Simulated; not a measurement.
**TiCl₂O₂ (singlet): relaxing a cheap start**

Aim: relax a generated start of TiCl₂O₂ (singlet) and see which bonds hold.

The runs use an electronic-structure code, Gaussian basis; RKS PBE0/def2-TZVP.

### 1 Starting geometry

5 atoms, charge 0, spin multiplicity 1.

Atoms are counted from 1 here; the program's logs count them from 0.

Bond lengths: Ti1–O2 1.696 Å, Ti1–O3 1.696 Å, Ti1–Cl4 2.111 Å, Ti1–Cl5 2.111 Å, O2–O3 1.406 Å. Angles: O2–Ti1–O3 49.0°, O2–Ti1–Cl4 121.2°, O2–Ti1–Cl5 121.2°, O3–Ti1–Cl4 121.2°, O3–Ti1–Cl5 121.2°, Cl4–Ti1–Cl5 110.6°, Ti1–O2–O3 65.5°, Ti1–O3–O2 65.5°.

The start was built by rule and, where that kept it together, relaxed with GFN2-xTB. Sticks and bond lists go by distance. 

### 2 The run

in.yaml reads:

```yaml
crystal:
  periodic: [false, false, false]
  atoms:
    - {symbol: Ti, position_ang: [-0.000213, 0.000163, 0.237356]}
    - {symbol: O, position_ang: [0.496711, 0.496957, 1.780952]}
    - {symbol: O, position_ang: [-0.499906, -0.494512, 1.780739]}
    - {symbol: Cl, position_ang: [-1.223214, 1.229773, -0.965845]}
    - {symbol: Cl, position_ang: [1.224943, -1.231097, -0.961959]}
basis:
  gaussian: {orbitals: def2-TZVP}
hamiltonian: {xc: pbe0}
relax: {f_tol: 0.004, max_steps: 80}
```

The run is started by

```console
dft run in.yaml --threads 1 --pin off --events-out ev --progress --plain --max-ram 2176MiB
```

The log of the run:

```text
Functional definition: PBE0
  name "PBE0"
  cite "Adamo & Barone, J. Chem. Phys. 110, 6158 (1999) doi:10.1063/1.478522"
  cite "Perdew, Burke & Ernzerhof, Phys. Rev. Lett. 77, 3865 (1996) doi:10.1103/PhysRevLett.77.3865"
  parent pbe
  parameter a = 0.25
  parameter kappa = 0.804
  parameter beta = 0.06672455060314922
  exchange = (1 - a)*pbe_x(kappa = kappa, mu = beta*pi^2/3) + a*exact_x
  correlation = pbe_c(beta = beta)
1304 factors; their error is unknown
mean field evaluation 1: about -52237.3621 eV, gradient 4.8e1 eV
mean field evaluation 2: about -52170.7842 eV, gradient 2.2e2 eV
mean field evaluation 4: about -52240.9983 eV, gradient 1.6e1 eV
mean field evaluation 8: about -52241.4845 eV, gradient 1.4e-1 eV
mean field evaluation 16: about -52241.6899 eV, gradient 1.2e-3 eV
mean field -52241.68990468 eV, -1919.8466933079 hartree, gradient 2.2e-5 eV, S^2 0.000000; 0 other end points of the search recorded, 0 dependent functions left out
the calculation of the forces begins
reference -52241.68993759 eV, -1919.8466945172 hartree; 36, 36 occupied and 145, 145 virtual orbitals, 1304 factors
relax step   1: F+E_penalty+E_count = -52241.68990468 eV  Δ(F+E_penalty+E_count) = +0.000e0 eV  max|allowed force component| = 3.236e0 eV/Å  Δτ_max = 0.0000 Å  (33 SCF iters, accepted)
these checks for a lower state are left out or cut short: starts, cluster_reference, orbital_swaps, neighbouring_geometries, increment
1304 factors; their error is unknown
mean field -52242.05279537 eV, -1919.8600292948 hartree, gradient 9.2e-6 eV, S^2 0.000000; 0 other end points of the search recorded, 0 dependent functions left out
the calculation of the forces begins
reference -52242.05282935 eV, -1919.8600305433 hartree; 36, 36 occupied and 145, 145 virtual orbitals, 1304 factors
relax step   2: F+E_penalty+E_count = -52242.05279537 eV  Δ(F+E_penalty+E_count) = -3.629e-1 eV  max|allowed force component| = 1.991e0 eV/Å  Δτ_max = 0.1376 Å  (36 SCF iters, accepted)
these checks for a lower state are left out or cut short: starts, cluster_reference, orbital_swaps, neighbouring_geometries, increment
1304 factors; their error is unknown
mean field evaluation 32: about -52242.0863 eV, gradient 5.8e-5 eV
mean field -52242.08632240 eV, -1919.8612613901 hartree, gradient 2.5e-5 eV, S^2 0.000000; 0 other end points of the search recorded, 0 dependent functions left out
the calculation of the forces begins
reference -52242.08635657 eV, -1919.8612626462 hartree; 36, 36 occupied and 145, 145 virtual orbitals, 1304 factors
relax step   3: F+E_penalty+E_count = -52242.08632240 eV  Δ(F+E_penalty+E_count) = -3.353e-2 eV  max|allowed force component| = 4.582e-1 eV/Å  Δτ_max = 0.0268 Å  (36 SCF iters, accepted)
these checks for a lower state are left out or cut short: starts, cluster_reference, orbital_swaps, neighbouring_geometries, increment
1304 factors; their error is unknown
mean field -52242.08876471 eV, -1919.8613511433 hartree, gradient 1.2e-5 eV, S^2 0.000000; 0 other end points of the search recorded, 0 dependent functions left out
the calculation of the forces begins
reference -52242.08879894 eV, -1919.8613524014 hartree; 36, 36 occupied and 145, 145 virtual orbitals, 1304 factors
relax step   4: F+E_penalty+E_count = -52242.08876471 eV  Δ(F+E_penalty+E_count) = -2.442e-3 eV  max|allowed force component| = 2.477e-2 eV/Å  Δτ_max = 0.0064 Å  (39 SCF iters, accepted)
these checks for a lower state are left out or cut short: starts, cluster_reference, orbital_swaps, neighbouring_geometries, increment
1304 factors; their error is unknown
mean field -52242.08880913 eV, -1919.8613527759 hartree, gradient 2.6e-5 eV, S^2 0.000000; 0 other end points of the search recorded, 0 dependent functions left out
the calculation of the forces begins
reference -52242.08884337 eV, -1919.8613540341 hartree; 36, 36 occupied and 145, 145 virtual orbitals, 1304 factors
relax step   5: F+E_penalty+E_count = -52242.08880913 eV  Δ(F+E_penalty+E_count) = -4.442e-5 eV  max|allowed force component| = 5.749e-3 eV/Å  Δτ_max = 0.0028 Å  (37 SCF iters, accepted)
these checks for a lower state are left out or cut short: starts, cluster_reference, orbital_swaps, neighbouring_geometries, increment
1304 factors; their error is unknown
mean field -52242.08881164 eV, -1919.8613528682 hartree, gradient 2.6e-5 eV, S^2 0.000000; 0 other end points of the search recorded, 0 dependent functions left out
the calculation of the forces begins
reference -52242.08884588 eV, -1919.8613541265 hartree; 36, 36 occupied and 145, 145 virtual orbitals, 1304 factors
relax step   6: F+E_penalty+E_count = -52242.08881164 eV  Δ(F+E_penalty+E_count) = -2.513e-6 eV  max|allowed force component| = 1.366e-4 eV/Å  Δτ_max = 0.0005 Å  (39 SCF iters, accepted)
1304 factors; their error is unknown
mean field evaluation 64: about -52242.0888 eV, gradient 4.7e-5 eV
mean field -52242.08881164 eV, -1919.8613528682 hartree, gradient 2.6e-5 eV, S^2 0.000000; 1 other end points of the search recorded, 0 dependent functions left out
the calculation of the forces begins
reference -52242.08884588 eV, -1919.8613541265 hartree; 36, 36 occupied and 145, 145 virtual orbitals, 1304 factors
Total energy: -52242.08884588 eV, -1919.8613541265 hartree
Atom 0 at    -0.000162     0.000124     0.180505 Å, force     0.000000    -0.000000    -0.000088 eV/Å
Atom 1 at     0.506640     0.506867     1.801216 Å, force    -0.000028    -0.000028    -0.000082 eV/Å
Atom 2 at    -0.509871    -0.504394     1.800998 Å, force     0.000028     0.000028    -0.000082 eV/Å
Atom 3 at    -1.326254     1.333347    -0.957845 Å, force     0.000136    -0.000136     0.000126 eV/Å
Atom 4 at     1.327969    -1.334659    -0.953632 Å, force    -0.000136     0.000137     0.000126 eV/Å
Dipole moment:     0.000146    -0.000111    -0.162221 e Å
```

It took 2.6 min on 1 thread of Arm Neoverse N1, shared host; peak memory 0.5 GiB.

Step by step:

```
step  energy from step 1 (eV)  largest force component (eV/Å)
   1                   0.0000                          3.2358
   2                  -0.3629                          1.9913
   3                  -0.3964                          0.4582
   4                  -0.3989                          0.0248
   5                  -0.3989                          0.0057
   6                  -0.3989                          0.0001
```

Bonds that changed most:

```
   bond  before (Å)  after (Å)  change (Å)
Ti1–Cl4       2.111      2.198      +0.087
Ti1–Cl5       2.111      2.198      +0.087
 Ti1–O3       1.696      1.772      +0.076
 Ti1–O2       1.696      1.772      +0.076
  O2–O3       1.406      1.434      +0.028
```

Mulliken charges at the end point, from the report:

```
atom  value (e)
 Ti1       1.28
  O2      -0.28
  O3      -0.28
 Cl4      -0.36
 Cl5      -0.36
```

At the end: Bond lengths: Ti1–O2 1.772 Å, Ti1–O3 1.772 Å, Ti1–Cl4 2.198 Å, Ti1–Cl5 2.198 Å, O2–O3 1.434 Å. Angles: O2–Ti1–O3 47.7°, O2–Ti1–Cl4 118.2°, O2–Ti1–Cl5 118.2°, O3–Ti1–Cl4 118.2°, O3–Ti1–Cl5 118.2°, Cl4–Ti1–Cl5 117.7°, Ti1–O2–O3 66.1°, Ti1–O3–O2 66.1°.

### 3 Results

| quantity | value |
| --- | --- |
| steps | 6 |
| energy gained | 0.399 eV |
| shift from the start (rms) | 0.097 Å |
| total energy | -52242.0888 eV |
| dipole moment | 0.78 D |

**Reading.** The bonds of the start are those of the end. Ti1–Cl4 went from 2.111 to 2.198 Å. No vibrations were run, so this is a stationary point, not a proven minimum, and this spin need not be the ground state's.
